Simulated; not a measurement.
# ZnSe: energies, forces and stress near the listed structure, part 2 of 2

A set of self-consistent runs on ZnSe under further strains and shifts, swapped elements, distortions that keep the symmetry, to map its energy surface near the listed cell.

DFT PBE, scalar-relativistic, plane waves, PAW. Earlier steps stand in the parts before.

**6. A change within the space group**

Against the listed cell: strain xx, yy, zz, yz, xz, xy = +1.0, +1.0, +1.0, +0.0, +0.0, +0.0 %.

Input file input.yaml:

```yaml
crystal:
  lattice:
    - [0.0, 2.861316198, 2.861316198]
    - [2.861316198, 0.0, 2.861316198]
    - [2.861316198, 2.861316198, 0.0]
  atoms:
    - { symbol: Zn, position: [0.0, 0.0, 0.0] }
    - { symbol: Se, position: [0.75, 0.75, 0.75] }
basis:
  ecutwfc: 420
kpoints:
  mp_grid: { grid: [8, 8, 8] }
hamiltonian:
  xc: pbe
scf:
  occupations: { method: gaussian, width: 0.02 }
output:
  forces: true
  stress: true
  eigenvalues: true
```

Launch:

```
dft run input.yaml --threads 1 --pin off --max-ram 1331MiB --backend cpu --events-out ev --progress --plain --runs-dir out
```

Output, cut to the lines that bear on the results:

```text
Warning: RAYON_NUM_THREADS=1 ignored (pool sized by the plan → 1); use --threads N
[...]
Pseudopotentials: kind: paw
Pseudopotential: Zn, paw, valence charge 12, recommended cutoff 420 eV (normal), Zn.paw
Pseudopotential: Se, paw, valence charge 16, recommended cutoff 420 eV (normal), Se.paw
Functional definition: PBE
[...]
Crystal: 2 atoms, lattice volume = 46.852 Å³
Basis set: ecut = 420 eV, 941 PW (Γ), exchange–correlation on 60×60×60 points (8 copies of the dense FFT grid, shifted against one another)
Bands: 18, of which v1, the nominal top of the filled ones, is band 14 counted from 1 (13 counted from 0)
Symmetry: 24 space group operations
Space group: F-43m (ITA 216), of the structure as read, at distance tolerance 3.6e-5 Å
k-points: 29 of 512 (time reversal used)
[...]
SCF iter   1: F=—  HF=-8789.536340 eV  |F-HF|=—  |Δ(HF+E_count)|=         —  Δρ=7.89e-4  dr2=4.86e-4  ethr=1.77e-3  ⟨swp⟩=6.0  Hψ=2647  notcnv=0
[...]
SCF iter   6: F=-8789.536120 eV  HF=-8789.536120 eV  |F-HF|=1.48e-9  |Δ(HF+E_count)|=   7.43e-8  Δρ=3.14e-6  dr2=3.44e-9  ethr=1.04e-10  ⟨swp⟩=2.9  Hψ=1949  notcnv=0
[...]
SCF converged after 6 iterations
Free energy (F): -8789.536120 eV
[...]
E sigma→0 (E₀):  -8789.536120 eV
Fermi energy:    6.974012 eV
[...]
--- Forces (eV/Å), atoms counted from 1 ---
  atom   1  Zn    -0.00000000     0.00000000     0.00000000
  atom   2  Se     0.00000000    -0.00000000     0.00000000
[...]
--- Stress (GPa, compression-positive) ---
        0.307006       0.000000       0.000000
        0.000000       0.307006       0.000000
       -0.000000       0.000000       0.307006
  P = ⅓ Tr σ = 0.3070 GPa (3.070 kbar)
--- Band table (eV; the first three rows and the last of 29) ---
  k-point 0: bands = ["-40.4049", "-40.4049", "-40.4049", "-40.4010", "-40.4010", "-6.6930", "-0.0518", "-0.0518", "-0.0518", "0.2934", "0.2934", "6.3872", "6.3872", "6.3872", "7.5605", "12.2054", "12.2054", "12.2054"]
[...]
```

Wall time 1.7 s (1 thread of an x86-64 CPU, shared host); peak memory 0.43 GiB.

**7. Variant: occupations.method fermi_dirac, occupations.width 0.05**

Changes to input.yaml since step 6:

```diff
@@ -15,6 +15,6 @@
 scf:
-  occupations: { method: gaussian, width: 0.02 }
+  occupations: { method: fermi_dirac, width: 0.05 }
 output:
   forces: true
+  eigenvalues: true
   stress: true
-  eigenvalues: true
```

Launch:

```
dft run input.yaml --threads 1 --pin off --max-ram 1331MiB --backend cpu --events-out ev --progress --plain --runs-dir out
```

Output:

```text
Warning: RAYON_NUM_THREADS=1 ignored (pool sized by the plan → 1); use --threads N
Engine: dft, x86_64-unknown-linux-gnu
Pseudopotentials: kind: paw
Pseudopotential: Zn, paw, valence charge 12, recommended cutoff 420 eV (normal), Zn.paw
Pseudopotential: Se, paw, valence charge 16, recommended cutoff 420 eV (normal), Se.paw
Functional definition: PBE
  parameter kappa = 0.804
  parameter beta = 0.06672455060314922
  exchange = pbe_x(kappa = kappa, mu = beta*pi^2/3)
  correlation = pbe_c(beta = beta)
Crystal: 2 atoms, lattice volume = 46.852 Å³
Basis set: ecut = 420 eV, 941 PW (Γ), exchange–correlation on 60×60×60 points (8 copies of the dense FFT grid, shifted against one another)
Bands: 18, of which v1, the nominal top of the filled ones, is band 14 counted from 1 (13 counted from 0)
Symmetry: 24 space group operations
Space group: F-43m (ITA 216), of the structure as read, at distance tolerance 3.6e-5 Å
k-points: 29 of 512 (time reversal used)
Non-local potential: Zn, projectors of the file, l = 0: 2, l = 1: 2, l = 2: 3, l = 3: 1
Non-local potential: Se, projectors of the file, l = 0: 2, l = 1: 2, l = 2: 3, l = 3: 1
PAW form: soft (Blöchl's): semilocal exchange-correlation on the pseudo side does not see the compensation charge
PAW one-centre angular grid: Zn, 590 points (default); XC on 64 Gauss nodes
PAW one-centre angular grid: Se, 590 points (default); XC on 64 Gauss nodes
Initial density: superposition of atomic densities (neutral atoms: chi_scale 0, normalization atom), corrected by the library's trained network
Initial wavefunctions: pseudopotential atomic-orbital guess
Functional: x = pbe(κ = 0.804, μ = 0.2195149727645171), c = pbe(β = 0.06672455060314922)
SCF iter   1: F=—  HF=-8789.536344 eV  |F-HF|=—  |Δ(HF+E_count)|=         —  Δρ=7.89e-4  dr2=4.86e-4  ethr=1.77e-3  ⟨swp⟩=5.7  Hψ=2603  notcnv=0
preconditioner: auto → none  [insulator: Δε(μ)=1.166 eV  Ē_g=11.778 eV  σ=0.050 eV  W_gap=1.00  n_scr=14 (ndim 8)  ℏωp=23.0 eV  f_vac=0.130  D(μ)=0.00/eV (n_scr^D=0)  ε∞_Penn≈4.8]
SCF iter   2: F=—  HF=-8789.536094 eV  |F-HF|=—  |Δ(HF+E_count)|=   2.50e-4  Δρ=4.24e-4  dr2=4.36e-5  ethr=1.74e-6  ⟨swp⟩=2.1  Hψ=926  notcnv=0
SCF iter   3: F=—  HF=-8789.536113 eV  |F-HF|=—  |Δ(HF+E_count)|=   1.84e-5  Δρ=1.89e-4  dr2=1.12e-5  ethr=1.56e-7  ⟨swp⟩=2.0  Hψ=754  notcnv=0
SCF iter   4: F=—  HF=-8789.536115 eV  |F-HF|=—  |Δ(HF+E_count)|=   2.20e-6  Δρ=7.74e-5  dr2=1.21e-6  ethr=4.01e-8  ⟨swp⟩=2.0  Hψ=754  notcnv=0
iter 5 did not close the SCF: its close was put off for the readings that it lacked (scf_convergence_deferred on its scf_iter line)
SCF iter   5: F=-8789.536120 eV  HF=-8789.536120 eV  |F-HF|=5.62e-8  |Δ(HF+E_count)|=   4.95e-6  Δρ=8.28e-6  dr2=2.88e-8  ethr=4.33e-9  ⟨swp⟩=2.0  Hψ=784  notcnv=0
SCF iter   6: F=-8789.536120 eV  HF=-8789.536120 eV  |F-HF|=1.44e-9  |Δ(HF+E_count)|=   7.39e-8  Δρ=3.14e-6  dr2=3.45e-9  ethr=1.03e-10  ⟨swp⟩=2.9  Hψ=1949  notcnv=0
SCF 1 converged in 6 iterations: F = -8789.536120 eV  dr2 = 3.45e-9
SCF converged after 6 iterations
Free energy (F): -8789.536120 eV
Harris-Foulkes:  -8789.536120 eV  (|F-HF|=1.44e-9)
Internal energy: -8789.536120 eV  (E = F + TS)
E sigma→0 (E₀):  -8789.536120 eV
Entropy (-TS):   -0.000000 eV (-0.000 meV/atom)
Fermi energy:    7.009454 eV
--- Per-component energies (eV) ---
  E_band       = -390.172536
  E_kinetic    = 249.458278
  E_local      = -4434.359118  (includes V_loc(G=0)·N_el)
  E_nonlocal   = 18.639710
  E_hartree    = 2052.308593
  E_xc         = -241.102665
  E_vxc        = -149.753777  (∫ρ·V_xc dr)
  E_paw        = -3739.703410  (= ΣΔE_a)
  E_vpaw       = -178.771016  (= ΣTr[D̂ρ^β])
  E_aug_tail   = -0.000942  (compensation charges beyond the density's cutoff)
  E_ewald      = -2694.776565
  E_smearing   = -0.000000  (= −TS)
  E_closure    = 0.000000  (closes the sum)
  Σ components = -8789.536120   (vs F -8789.536120, Δ=0.00e0)
--- Forces (eV/Å), atoms counted from 1 ---
  atom   1  Zn    -0.00000000     0.00000000     0.00000000
  atom   2  Se     0.00000000     0.00000000     0.00000000
  max |Σ_I F_I| component: 1.85e-16 eV/Å
--- Stress (GPa, compression-positive) ---
        0.307007      -0.000000      -0.000000
       -0.000000       0.307007       0.000000
       -0.000000       0.000000       0.307007
  P = ⅓ Tr σ = 0.3070 GPa (3.070 kbar)
--- Band table (eV; the first three rows and the last of 29) ---
  k-point 0: bands = ["-40.4049", "-40.4049", "-40.4049", "-40.4010", "-40.4010", "-6.6930", "-0.0518", "-0.0518", "-0.0518", "0.2934", "0.2934", "6.3872", "6.3872", "6.3872", "7.5605", "12.2054", "12.2054", "12.2054"]
  k-point 1: bands = ["-40.4049", "-40.4049", "-40.4049", "-40.4010", "-40.4010", "-6.5979", "-0.0432", "-0.0370", "-0.0370", "0.2922", "0.2922", "5.0888", "6.2434", "6.2434", "8.5540", "12.1248", "12.4493", "12.4493"]
  k-point 2: bands = ["-40.4049", "-40.4049", "-40.4049", "-40.4010", "-40.4010", "-6.3518", "-0.0043", "-0.0043", "0.0147", "0.2936", "0.2936", "3.4162", "5.9346", "5.9346", "9.0590", "12.8185", "12.8185", "12.8707"]
  k-point 28: bands = ["-40.4049", "-40.4048", "-40.4046", "-40.4010", "-40.4009", "-5.6974", "0.0636", "0.1407", "0.2654", "0.2665", "0.5707", "1.8440", "3.7440", "3.8591", "11.8052", "11.8706", "13.2920", "14.1033"]
```

It took 1.6 s on 1 thread of an x86-64 CPU, shared host; peak memory 0.43 GiB.

| run | ending | energy change | pressure (GPa) | gap (eV) | force (eV/Å) | cycles | time |
| --- | --- | --- | --- | --- | --- | --- | --- |
| step 6 | converged | 0 | 0.3 | 1.17 | 0.00 | 6 | 1.7 s |
| variant | converged | 0.0 meV/atom (σ→0) | 0.3 | 1.17 | 0.00 | 6 | 1.6 s |

Changing the smearing hardly moves the energy: 0.0 meV/atom.

**8. Results**

The summary covers parts 1 to 2.

```
step                                               case  energy (meV/atom)  pressure (GPa)  largest force (eV/Å)  gap on the mesh (eV)
   3  substitution of an element, cell strained: Zn → V                n/a            -4.3                  0.00                  0.00
   5                     a distortion of lower symmetry               +0.0            12.0                  0.00                  1.60
   6                    a change within the space group             -122.9             0.3                  0.00                  1.17
```

Energies are counted from step 5, with the smearing taken to zero. Other atoms or functionals have another zero of energy (n/a). A gap of 0.00 means none on the mesh at this level.

What this shows: Among the distorted cells of the listed formula and level the gap runs from 1.17 eV to 1.60 eV.

The gaps are Kohn-Sham values of a semilocal functional, not quasiparticle or optical gaps. Such gaps usually fall short of the measured ones.
